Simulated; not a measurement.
# K2Se5: one candidate structure, part 2 of 4

Aim: relax K2Se5 from this start, structure listed in a database for this formula (P2_12_12_1, No. 19), and see where it ends.

DFT PBE, scalar-relativistic, plane waves, PAW. The steps go on from the part before.

## Step 3: The relaxation

input.yaml, as its differences from that of step 2:

```diff
@@ -37,3 +37,3 @@
 kpoints:
-  mp_grid: { grid: [4, 4, 1] }
+  mp_grid: { grid: [4, 4, 2] }
 hamiltonian:
@@ -41,4 +41,3 @@
 scf:
-  occupations: { method: gaussian, width: 0.1 }
-  lower_state_search: "off"
+  occupations: { method: gaussian, width: 0.02 }
 output:
@@ -47 +46,6 @@
   eigenvalues: true
+relax:
+  adjacent_minimum: "off"
+  f_tol: 0.01
+  max_steps: 80
+  cell: { stress_tol: 0.05 }
```

Launch:

```bash
> dft run input.yaml --threads 4 --pin off --max-ram 10240MiB --backend cpu --events-out ev --progress --plain --runs-dir out
```

Standard output:

```text
Warning: RAYON_NUM_THREADS=4 ignored (pool sized by the plan → 4); use --threads N
Engine: dft, x86_64-unknown-linux-gnu
Pseudopotentials: kind: paw
Pseudopotential: K, paw, valence charge 9, recommended cutoff 420 eV (normal), K.paw
Pseudopotential: Se, paw, valence charge 16, recommended cutoff 420 eV (normal), Se.paw
Functional definition: PBE
  parameter kappa = 0.804
  parameter beta = 0.06672455060314922
  exchange = pbe_x(kappa = kappa, mu = beta*pi^2/3)
  correlation = pbe_c(beta = beta)
Crystal: 28 atoms, lattice volume = 852.659 Å³
Basis set: ecut = 420 eV, 16653 PW (Γ), exchange–correlation on 96×96×250 points (8 copies of the dense FFT grid, shifted against one another)
Bands: 236, of which v1, the nominal top of the filled ones, is band 196 counted from 1 (195 counted from 0)
Symmetry: 4 space group operations
Space group: P212121 (ITA 19), of the structure as read, at distance tolerance 9.5e-5 Å
k-points: 18 of 32
Non-local potential: K, projectors of the file, l = 0: 3, l = 1: 2, l = 2: 2
Non-local potential: Se, projectors of the file, l = 0: 2, l = 1: 2, l = 2: 3, l = 3: 1
PAW form: soft (Blöchl's): semilocal exchange-correlation on the pseudo side does not see the compensation charge
PAW one-centre angular grid: K, 110 points (default); XC on 64 Gauss nodes
PAW one-centre angular grid: Se, 590 points (default); XC on 64 Gauss nodes
Initial density: superposition of atomic densities (neutral atoms: chi_scale 0, normalization atom), corrected by the library's trained network
Initial wavefunctions: pseudopotential atomic-orbital guess
Functional: x = pbe(κ = 0.804, μ = 0.2195149727645171), c = pbe(β = 0.06672455060314922)
SCF iter   1: F=—  HF=-121699.985821 eV  |F-HF|=—  |Δ(HF+E_count)|=         —  Δρ=1.84e-3  dr2=3.22e-2  ethr=1.77e-3  ⟨swp⟩=6.0  Hψ=15903  notcnv=0  defer=189
preconditioner: auto → Resta (q_TF=auto, 2.397 Å⁻¹)  ε∞=3.0  [insulator: Δε(μ)=0.841 eV  Ē_g=11.975 eV  σ=0.020 eV  W_gap=1.00  n_scr=200 (ndim 8)  ℏωp=16.9 eV  f_vac=0.096  D(μ)=0.00/eV (n_scr^D=0)  ε∞_Penn≈3.0]
SCF iter   2: F=—  HF=-121699.981378 eV  |F-HF|=—  |Δ(HF+E_count)|=   4.44e-3  Δρ=9.48e-4  dr2=7.30e-3  ethr=8.21e-6  ⟨swp⟩=2.0  Hψ=8512  notcnv=0  defer=632
SCF iter   3: F=—  HF=-121699.983000 eV  |F-HF|=—  |Δ(HF+E_count)|=   1.62e-3  Δρ=2.68e-4  dr2=1.26e-3  ethr=1.86e-6  ⟨swp⟩=2.0  Hψ=7232  notcnv=0  defer=632
SCF iter   4: F=—  HF=-121699.983021 eV  |F-HF|=—  |Δ(HF+E_count)|=   2.12e-5  Δρ=9.86e-5  dr2=1.33e-4  ethr=3.21e-7  ⟨swp⟩=2.0  Hψ=7144  notcnv=0  defer=632
SCF iter   5: F=—  HF=-121699.983128 eV  |F-HF|=—  |Δ(HF+E_count)|=   1.07e-4  Δρ=4.16e-5  dr2=3.54e-5  ethr=3.40e-8  ⟨swp⟩=2.0  Hψ=7000  notcnv=0  defer=632
SCF iter   6: F=—  HF=-121699.983038 eV  |F-HF|=—  |Δ(HF+E_count)|=   8.95e-5  Δρ=1.69e-5  dr2=3.99e-6  ethr=9.02e-9  ⟨swp⟩=2.0  Hψ=7144  notcnv=0  defer=632
SCF iter   7: F=—  HF=-121699.983044 eV  |F-HF|=—  |Δ(HF+E_count)|=   5.12e-6  Δρ=6.35e-6  dr2=5.98e-7  ethr=1.02e-9  ⟨swp⟩=2.0  Hψ=5168  notcnv=0  defer=632
SCF iter   8: F=-121699.983044 eV  HF=-121699.983044 eV  |F-HF|=4.57e-8  |Δ(HF+E_count)|=   4.04e-7  Δρ=2.49e-6  dr2=7.87e-8  ethr=2.55e-11  ⟨swp⟩=11.6  Hψ=22527  notcnv=0
SCF 1 converged in 8 iterations: F = -121699.983044 eV  dr2 = 7.87e-8
relax step   1: F+E_penalty+E_count = -121699.98304406 eV  Δ(F+E_penalty+E_count) = +0.000e0 eV  max|allowed force component| = 2.613e-1 eV/Å  Δτ_max = 0.0000 Å  P = +1.142 GPa  Ω = 852.659 Å³  (8 SCF iters, dr2 threshold 1.00e-7 eV, accepted)
[... from here on, the SCF cycles and remarks between the steps are left out ...]
relax step   2: F+E_penalty+E_count = -121700.08722242 eV  Δ(F+E_penalty+E_count) = -1.042e-1 eV  max|allowed force component| = 2.949e-2 eV/Å  Δτ_max = 0.0235 Å  P = +0.167 GPa  Ω = 873.437 Å³  energy of the carried Pulay correction = -7.596e-4 eV  (7 SCF iters, dr2 threshold 2.80e-6 eV, accepted)
relax step   3: F+E_penalty+E_count = -121700.09807365 eV  Δ(F+E_penalty+E_count) = -1.085e-2 eV  max|allowed force component| = 3.688e-2 eV/Å  Δτ_max = 0.0331 Å  P = +0.002 GPa  Ω = 881.510 Å³  energy of the carried Pulay correction = -1.050e-3 eV  (8 SCF iters, dr2 threshold 8.22e-8 eV, accepted)
relax step   4: F+E_penalty+E_count = -121700.10272181 eV  Δ(F+E_penalty+E_count) = -4.648e-3 eV  max|allowed force component| = 3.553e-2 eV/Å  Δτ_max = 0.0452 Å  P = -0.060 GPa  Ω = 887.453 Å³  energy of the carried Pulay correction = -1.262e-3 eV  (8 SCF iters, dr2 threshold 8.50e-8 eV, accepted)
relax step   5: F+E_penalty+E_count = -121700.10759273 eV  Δ(F+E_penalty+E_count) = -4.871e-3 eV  max|allowed force component| = 1.690e-2 eV/Å  Δτ_max = 0.0438 Å  P = -0.061 GPa  Ω = 890.243 Å³  energy of the carried Pulay correction = -1.361e-3 eV  (8 SCF iters, dr2 threshold 7.89e-8 eV, accepted)
relax step   6: F+E_penalty+E_count = -121700.11480189 eV  Δ(F+E_penalty+E_count) = -7.209e-3 eV  max|allowed force component| = 3.050e-2 eV/Å  Δτ_max = 0.0657 Å  P = -0.017 GPa  Ω = 891.798 Å³  energy of the carried Pulay correction = -1.416e-3 eV  (9 SCF iters, dr2 threshold 3.01e-8 eV, accepted)
relax step   7: F+E_penalty+E_count = -121700.13483400 eV  Δ(F+E_penalty+E_count) = -2.003e-2 eV  max|allowed force component| = 8.390e-2 eV/Å  Δτ_max = 0.1946 Å  P = +0.029 GPa  Ω = 896.962 Å³  energy of the carried Pulay correction = -1.598e-3 eV  (10 SCF iters, dr2 threshold 5.81e-8 eV, accepted)
relax step   8: F+E_penalty+E_count = -121700.13762183 eV  Δ(F+E_penalty+E_count) = -2.788e-3 eV  max|allowed force component| = 1.781e-1 eV/Å  Δτ_max = 0.1986 Å  P = -0.035 GPa  Ω = 909.314 Å³  energy of the carried Pulay correction = -2.029e-3 eV  (9 SCF iters, dr2 threshold 4.40e-7 eV, accepted)
relax step   9: F+E_penalty+E_count = -121700.08982212 eV  Δ(F+E_penalty+E_count) = +4.780e-2 eV  max|allowed force component| = 2.407e-1 eV/Å  Δτ_max = 0.1930 Å  P = -0.136 GPa  Ω = 918.105 Å³  energy of the carried Pulay correction = -2.332e-3 eV  (8 SCF iters, dr2 threshold 1.98e-6 eV, rejected (line search))
relax step  10: F+E_penalty+E_count = -121700.19017530 eV  Δ(F+E_penalty+E_count) = -5.255e-2 eV  max|allowed force component| = 3.192e-2 eV/Å  Δτ_max = 0.0965 Å  P = +0.000 GPa  Ω = 912.290 Å³  energy of the carried Pulay correction = -2.132e-3 eV  (12 SCF iters, accepted)
relax step  11: F+E_penalty+E_count = -121700.19589192 eV  Δ(F+E_penalty+E_count) = -5.717e-3 eV  max|allowed force component| = 3.775e-2 eV/Å  Δτ_max = 0.0964 Å  P = -0.039 GPa  Ω = 915.775 Å³  energy of the carried Pulay correction = -2.252e-3 eV  (9 SCF iters, dr2 threshold 6.37e-8 eV, accepted)
relax step  12: F+E_penalty+E_count = -121700.17255777 eV  Δ(F+E_penalty+E_count) = +2.333e-2 eV  max|allowed force component| = 1.308e-1 eV/Å  Δτ_max = 0.1458 Å  P = +0.054 GPa  Ω = 918.752 Å³  energy of the carried Pulay correction = -2.355e-3 eV  (10 SCF iters, dr2 threshold 8.91e-8 eV, rejected (line search))
relax step  13: F+E_penalty+E_count = -121700.20426569 eV  Δ(F+E_penalty+E_count) = -8.374e-3 eV  max|allowed force component| = 2.815e-2 eV/Å  Δτ_max = 0.0729 Å  P = +0.005 GPa  Ω = 917.426 Å³  energy of the carried Pulay correction = -2.309e-3 eV  (12 SCF iters, accepted)
relax step  14: F+E_penalty+E_count = -121700.20997298 eV  Δ(F+E_penalty+E_count) = -5.707e-3 eV  max|allowed force component| = 2.119e-2 eV/Å  Δτ_max = 0.0733 Å  P = +0.004 GPa  Ω = 919.471 Å³  energy of the carried Pulay correction = -2.379e-3 eV  (9 SCF iters, dr2 threshold 4.95e-8 eV, accepted)
relax step  15: F+E_penalty+E_count = -121700.21302973 eV  Δ(F+E_penalty+E_count) = -3.057e-3 eV  max|allowed force component| = 2.124e-2 eV/Å  Δτ_max = 0.0858 Å  P = -0.001 GPa  Ω = 921.296 Å³  energy of the carried Pulay correction = -2.442e-3 eV  (9 SCF iters, dr2 threshold 2.81e-8 eV, accepted)
relax step  16: F+E_penalty+E_count = -121700.21397860 eV  Δ(F+E_penalty+E_count) = -9.489e-4 eV  max|allowed force component| = 1.257e-2 eV/Å  Δτ_max = 0.0310 Å  P = +0.004 GPa  Ω = 921.489 Å³  energy of the carried Pulay correction = -2.448e-3 eV  (9 SCF iters, dr2 threshold 2.82e-8 eV, accepted)
relax step  17: F+E_penalty+E_count = -121700.21477260 eV  Δ(F+E_penalty+E_count) = -7.940e-4 eV  max|allowed force component| = 1.198e-2 eV/Å  Δτ_max = 0.0308 Å  P = +0.008 GPa  Ω = 921.614 Å³  energy of the carried Pulay correction = -2.453e-3 eV  (9 SCF iters, dr2 threshold 9.88e-9 eV, accepted)
relax step  18: F+E_penalty+E_count = -121700.21385288 eV  Δ(F+E_penalty+E_count) = +9.197e-4 eV  max|allowed force component| = 5.026e-2 eV/Å  Δτ_max = 0.0667 Å  P = +0.013 GPa  Ω = 923.765 Å³  energy of the carried Pulay correction = -2.526e-3 eV  (10 SCF iters, dr2 threshold 8.97e-9 eV, rejected (line search))
relax step  19: F+E_penalty+E_count = -121700.21540380 eV  Δ(F+E_penalty+E_count) = -6.312e-4 eV  max|allowed force component| = 2.228e-2 eV/Å  Δτ_max = 0.0321 Å  P = +0.001 GPa  Ω = 924.069 Å³  energy of the carried Pulay correction = -2.536e-3 eV  (11 SCF iters, accepted)
relax step  20: F+E_penalty+E_count = -121700.21704973 eV  Δ(F+E_penalty+E_count) = -1.646e-3 eV  max|allowed force component| = 1.557e-2 eV/Å  Δτ_max = 0.0957 Å  P = -0.000 GPa  Ω = 928.769 Å³  energy of the carried Pulay correction = -2.696e-3 eV  (10 SCF iters, dr2 threshold 3.10e-8 eV, accepted)
relax step  21: F+E_penalty+E_count = -121700.21740760 eV  Δ(F+E_penalty+E_count) = -3.579e-4 eV  max|allowed force component| = 1.548e-2 eV/Å  Δτ_max = 0.0924 Å  P = -0.000 GPa  Ω = 931.025 Å³  energy of the carried Pulay correction = -2.773e-3 eV  (10 SCF iters, dr2 threshold 1.51e-8 eV, accepted)
relax step  22: F+E_penalty+E_count = -121700.21804842 eV  Δ(F+E_penalty+E_count) = -6.408e-4 eV  max|allowed force component| = 6.962e-3 eV/Å  Δτ_max = 0.0457 Å  P = -0.003 GPa  Ω = 929.398 Å³  energy of the carried Pulay correction = -2.718e-3 eV  (9 SCF iters, dr2 threshold 1.50e-8 eV, accepted)
relax step  23: F+E_penalty+E_count = -121700.22365545 eV  Δ(F+E_penalty+E_count) = -5.607e-3 eV  max|allowed force component| = 7.004e-3 eV/Å  Δτ_max = 0.0000 Å  P = +0.008 GPa  Ω = 929.398 Å³  stress off target by 2.98e-2 GPa  SCF on the basis re-selected at this cell (its energy is not comparable with the rows above)  (9 SCF iters)
basis re-selected at this cell: Δ(F+E_penalty+E_count) = -5.607e-3 eV, ΔP = +0.011 GPa vs the last step (what re-selecting the basis moved, of the pressure what is left beyond the Pulay correction that the steps carried, after the strain that the cell walked since its last selection, with what the two solves' SCF thresholds leave and, on support functions, any second-order correction that the steps lacked; it is no measure of the basis error at this ecutwfc). The dense FFT grid was sized anew with the basis: this SCF ran on 45×48×135 points, the steps before it on 48×48×125, so part of this shift can come from that change (see relax.cell in the input reference). This SCF's stress stands 2.98e-2 GPa from its target on what of the cell is left free (relax.cell.stress_tol is 5.00e-2 GPa) and its largest allowed force component is 7.00e-3 eV/Å (relax.f_tol is 1.00e-2 eV/Å): within both
SCF converged after 9 iterations
Free energy (F): -121700.223655 eV
Harris-Foulkes:  -121700.223655 eV  (|F-HF|=1.60e-10)
Internal energy: -121700.223655 eV  (E = F + TS)
E sigma→0 (E₀):  -121700.223655 eV
Fermi energy:    5.082308 eV
--- Per-component energies (eV) ---
  E_band       = -9525.101292
  E_kinetic    = 4383.683793
  E_local      = -63886.494774  (includes V_loc(G=0)·N_el)
  E_nonlocal   = -11797.076991
  E_hartree    = 30458.717327
  E_xc         = -3157.839453
  E_vxc        = -3271.279133  (∫ρ·V_xc dr)
  E_paw        = -44490.217280  (= ΣΔE_a)
  E_vpaw       = 4128.641316  (= ΣTr[D̂ρ^β])
  E_aug_tail   = -0.011940  (compensation charges beyond the density's cutoff)
  E_ewald      = -33210.984338
  E_smearing   = -0.000000  (= −TS)
  E_closure    = -0.000000  (closes the sum)
  Σ components = -121700.223655   (vs F -121700.223655, Δ=0.00e0)
--- Forces (eV/Å), atoms counted from 1 ---
  atom   1  K     -0.00162946     0.00401740     0.00474503
  atom   2  K     -0.00162946    -0.00401740    -0.00474503
  atom   3  K      0.00162946     0.00401740    -0.00474503
  atom   4  K      0.00162946    -0.00401740     0.00474503
  atom   5  K      0.00074271    -0.00005580    -0.00203428
  atom   6  K      0.00074271     0.00005580     0.00203428
  atom   7  K     -0.00074271    -0.00005580     0.00203428
  atom   8  K     -0.00074271     0.00005580    -0.00203428
  atom   9  Se     0.00054467    -0.00139179    -0.00352983
  atom  10  Se     0.00054467     0.00139179     0.00352983
  atom  11  Se    -0.00054467    -0.00139179     0.00352983
  atom  12  Se    -0.00054467     0.00139179    -0.00352983
  atom  13  Se     0.00576450    -0.00208260     0.00100775
  atom  14  Se     0.00576450     0.00208260    -0.00100775
  atom  15  Se    -0.00576450    -0.00208260    -0.00100775
  atom  16  Se    -0.00576450     0.00208260     0.00100775
  atom  17  Se    -0.00596703    -0.00020660    -0.00700383
  atom  18  Se    -0.00596703     0.00020660     0.00700383
  atom  19  Se     0.00596703    -0.00020660     0.00700383
  atom  20  Se     0.00596703     0.00020660    -0.00700383
  atom  21  Se     0.00226107    -0.00423317    -0.00008871
  atom  22  Se     0.00226107     0.00423317     0.00008871
  atom  23  Se    -0.00226107    -0.00423317     0.00008871
  atom  24  Se    -0.00226107     0.00423317    -0.00008871
  atom  25  Se    -0.00049443    -0.00360197    -0.00127727
  atom  26  Se    -0.00049443     0.00360197     0.00127727
  atom  27  Se     0.00049443    -0.00360197     0.00127727
  atom  28  Se     0.00049443     0.00360197    -0.00127727
  max |Σ_I F_I| component: 1.30e-18 eV/Å
--- Stress (GPa, compression-positive) ---
       -0.003644       0.000000       0.000000
        0.000000      -0.002596       0.000000
        0.000000       0.000000       0.029811
  P = ⅓ Tr σ = 0.0079 GPa (0.079 kbar)
--- Band table (eV; the first three rows and the last of 18) ---
  k-point 0: bands = ["-43.6815", "-43.6815", "-43.6815", "-43.6815", "-43.6707", "-43.6707", "-43.6707", "-43.6707", "-43.5834", "-43.5834", "-43.5834", "-43.5834", "-43.5808", "-43.5808", "-43.5808", "-43.5808", "-43.5033", "-43.5033", "-43.5033", "-43.5033", "-43.4871", "-43.4871", "-43.4871", "-43.4871", "-43.4781", "-43.4781", "-43.4781", "-43.4781", "-43.4441", "-43.4441", "-43.4441", "-43.4441", "-43.4072", "-43.4072", "-43.4072", "-43.4072", "-43.4024", "-43.4024", "-43.4023", "-43.4023", "-43.3440", "-43.3440", "-43.3440", "-43.3440", "-43.3295", "-43.3295", "-43.3295", "-43.3295", "-43.3051", "-43.3051", "-43.3051", "-43.3051", "-43.2465", "-43.2465", "-43.2465", "-43.2465", "-43.2185", "-43.2185", "-43.2185", "-43.2185", "-42.2936", "-42.2936", "-42.2936", "-42.2936", "-42.2891", "-42.2891", "-42.2891", "-42.2891", "-42.2225", "-42.2225", "-42.2225", "-42.2225", "-42.2130", "-42.2130", "-42.2130", "-42.2130", "-42.1901", "-42.1901", "-42.1901", "-42.1901", "-42.1827", "-42.1827", "-42.1827", "-42.1827", "-41.9609", "-41.9609", "-41.9609", "-41.9609", "-41.9603", "-41.9603", "-41.9603", "-41.9603", "-41.9355", "-41.9355", "-41.9355", "-41.9355", "-41.9337", "-41.9337", "-41.9337", "-41.9337", "-25.2413", "-25.2413", "-25.2390", "-25.2389", "-25.2222", "-25.2222", "-25.2188", "-25.2188", "-10.3939", "-10.3836", "-10.3169", "-10.3056", "-9.2317", "-9.2278", "-9.1893", "-9.1830", "-8.7986", "-8.7888", "-8.7820", "-8.7663", "-8.7556", "-8.7529", "-8.7474", "-8.7471", "-8.7458", "-8.7289", "-8.7285", "-8.7281", "-8.7186", "-8.7170", "-8.7148", "-8.7125", "-8.6985", "-8.6976", "-8.6958", "-8.6916", "-8.6790", "-8.6684", "-8.6507", "-8.6313", "-7.7779", "-7.7383", "-7.6606", "-7.6273", "-6.4299", "-6.4155", "-6.3242", "-6.3036", "-6.0700", "-5.9720", "-5.9250", "-5.8253", "-0.5810", "-0.4620", "-0.3619", "-0.2702", "0.0807", "0.2004", "0.2916", "0.3588", "0.4166", "0.5179", "0.7347", "0.7751", "0.9660", "1.0056", "1.1013", "1.1284", "1.9244", "2.0544", "2.1070", "2.1533", "2.5045", "2.5206", "2.5982", "2.6778", "3.1228", "3.1498", "3.1771", "3.1820", "3.3590", "3.3833", "3.4749", "3.4780", "3.6758", "3.7157", "3.8528", "3.9824", "4.0599", "4.1818", "4.1980", "4.2753", "4.3818", "4.4878", "4.4902", "4.6001", "5.6461", "5.8324", "5.8791", "5.9511", "6.1582", "6.4008", "6.7048", "6.8498", "7.1186", "7.1197", "7.1415", "7.2695", "7.4363", "7.5226", "7.5414", "7.5886", "7.7256", "8.3764", "8.5505", "8.8432", "9.1215", "9.3772", "9.4307", "9.5568", "9.5904", "9.7837", "9.8624", "9.9307", "9.9667", "9.9952", "10.0232", "10.4182", "10.4361", "10.4503", "10.5225", "10.5933", "10.7449", "10.8142", "10.9114", "11.1081"]
[... 3 lines left out ...]
--- Relaxed structure (22 steps of the walk, 19 accepted, 1 SCFs on fresh bases) ---
  F+E_penalty+E_count = -121700.22365545 eV   max|allowed force component| = 7.004e-3 eV/Å   (the final SCF, on the basis selected at the relaxed cell)
  cell:  # Å, volume = 929.3976 Å³
    - [6.712486068575386, 0.0, 0.0]
    - [0.0, 6.876172914740744, 0.0]
    - [0.0, 0.0, 20.135913844015445]
  atoms:
    - { symbol: K, position: [0.8493072946426964, 0.04508329618704194, 0.5138167036735437] }
    - { symbol: K, position: [0.34930729464269616, 0.4549167038129581, 0.48618329632645635] }
    - { symbol: K, position: [0.15069270535730375, 0.545083296187042, 0.9861832963264566] }
    - { symbol: K, position: [0.6506927053573037, 0.954916703812958, 0.013816703673543517] }
    - { symbol: K, position: [0.08975831705873309, 0.8791182102759466, 0.31658675431182914] }
    - { symbol: K, position: [0.589758317058733, 0.6208817897240535, 0.6834132456881707] }
    - { symbol: K, position: [0.9102416829412672, 0.37911821027594694, 0.18341324568817075] }
    - { symbol: K, position: [0.410241682941267, 0.12088178972405311, 0.8165867543118291] }
    - { symbol: Se, position: [0.4574451776519074, 0.776414292831038, 0.18959842361781892] }
    - { symbol: Se, position: [0.9574451776519072, 0.7235857071689623, 0.8104015763821811] }
    - { symbol: Se, position: [0.5425548223480927, 0.2764142928310378, 0.310401576382181] }
    - { symbol: Se, position: [0.042554822348092554, 0.22358570716896234, 0.6895984236178189] }
    - { symbol: Se, position: [0.23132724446744754, 0.9794191971332086, 0.1289825680905917] }
    - { symbol: Se, position: [0.7313272444674477, 0.5205808028667914, 0.8710174319094084] }
    - { symbol: Se, position: [0.7686727555325524, 0.47941919713320846, 0.3710174319094083] }
    - { symbol: Se, position: [0.26867275553255243, 0.020580802866791523, 0.6289825680905915] }
    - { symbol: Se, position: [0.8982091829367225, 0.8858241003031967, 0.1589835033900502] }
    - { symbol: Se, position: [0.39820918293672275, 0.6141758996968034, 0.8410164966099496] }
    - { symbol: Se, position: [0.10179081706327729, 0.3858241003031966, 0.34101649660994965] }
    - { symbol: Se, position: [0.6017908170632776, 0.11417589969680363, 0.6589835033900503] }
    - { symbol: Se, position: [0.06800915586400706, 0.5424155212221079, 0.6391338415404086] }
    - { symbol: Se, position: [0.568009155864007, 0.9575844787778921, 0.3608661584595913] }
    - { symbol: Se, position: [0.9319908441359931, 0.042415521222107865, 0.8608661584595912] }
    - { symbol: Se, position: [0.43199084413599304, 0.45758447877789216, 0.1391338415404086] }
    - { symbol: Se, position: [0.8833037690507808, 0.5423547340871184, 0.5386433535238844] }
    - { symbol: Se, position: [0.3833037690507808, 0.9576452659128816, 0.46135664647611563] }
    - { symbol: Se, position: [0.11669623094921923, 0.04235473408711865, 0.9613566464761162] }
    - { symbol: Se, position: [0.6166962309492193, 0.4576452659128813, 0.0386433535238841] }
```

Run time: 26 min. Hardware: 4 threads of Intel Xeon 6975P-C (Granite Rapids), shared host; peak memory 5.3 GiB.

The steps of the relaxation:

| step | energy from step 1 (eV/cell) | largest force component (eV/Å) | pressure (GPa) | volume (Å³) |
| --- | --- | --- | --- | --- |
| 1 | 0.0000 | 0.2613 | 1.14 | 852.66 |
| 2 | -0.1042 | 0.0295 | 0.17 | 873.44 |
| 3 | -0.1150 | 0.0369 | 0.00 | 881.51 |
| 4 | -0.1197 | 0.0355 | -0.06 | 887.45 |
| 5 | -0.1245 | 0.0169 | -0.06 | 890.24 |
| 6 | -0.1318 | 0.0305 | -0.02 | 891.80 |
| 7 | -0.1518 | 0.0839 | 0.03 | 896.96 |
| 8 | -0.1546 | 0.1781 | -0.04 | 909.31 |
| 9 | -0.1068 | 0.2407 | -0.14 | 918.10 |
| 10 | -0.2071 | 0.0319 | 0.00 | 912.29 |
| 11 | -0.2128 | 0.0378 | -0.04 | 915.78 |
| 12 | -0.1895 | 0.1308 | 0.05 | 918.75 |
| 13 | -0.2212 | 0.0282 | 0.01 | 917.43 |
| 14 | -0.2269 | 0.0212 | 0.00 | 919.47 |
| 15 | -0.2300 | 0.0212 | 0.00 | 921.30 |
| 16 | -0.2309 | 0.0126 | 0.00 | 921.49 |
| 17 | -0.2317 | 0.0120 | 0.01 | 921.61 |
| 18 | -0.2308 | 0.0503 | 0.01 | 923.76 |
| 19 | -0.2324 | 0.0223 | 0.00 | 924.07 |
| 20 | -0.2340 | 0.0156 | 0.00 | 928.77 |
| 21 | -0.2344 | 0.0155 | 0.00 | 931.03 |
| 22 | -0.2350 | 0.0070 | 0.00 | 929.40 |
| 23 | -0.2406 | 0.0070 | 0.01 | 929.40 |

Step 1 is the start. Step 23 repeats the geometry before it on a plane-wave basis chosen anew for that cell, so its energy need not be comparable with the rows above. Steps 9, 12, 18 were tried and not accepted.

|  | before | after | change |
| --- | --- | --- | --- |
| a (Å) | 6.757 | 6.712 | -0.7 % |
| b (Å) | 7.016 | 6.876 | -2.0 % |
| c (Å) | 17.987 | 20.136 | +11.9 % |
| volume (Å³/atom) | 30.45 | 33.19 | +9.0 % |
| shortest distance (Å) | 2.341 | 2.373 | +1.4 % |
| space group (0.01 Å) | P2_12_12_1 | P2_12_12_1 | same |

Forces and stress were held to the start's 4 operations: a distortion of lower symmetry was not tested.

(Continued in part 3 of 4.)
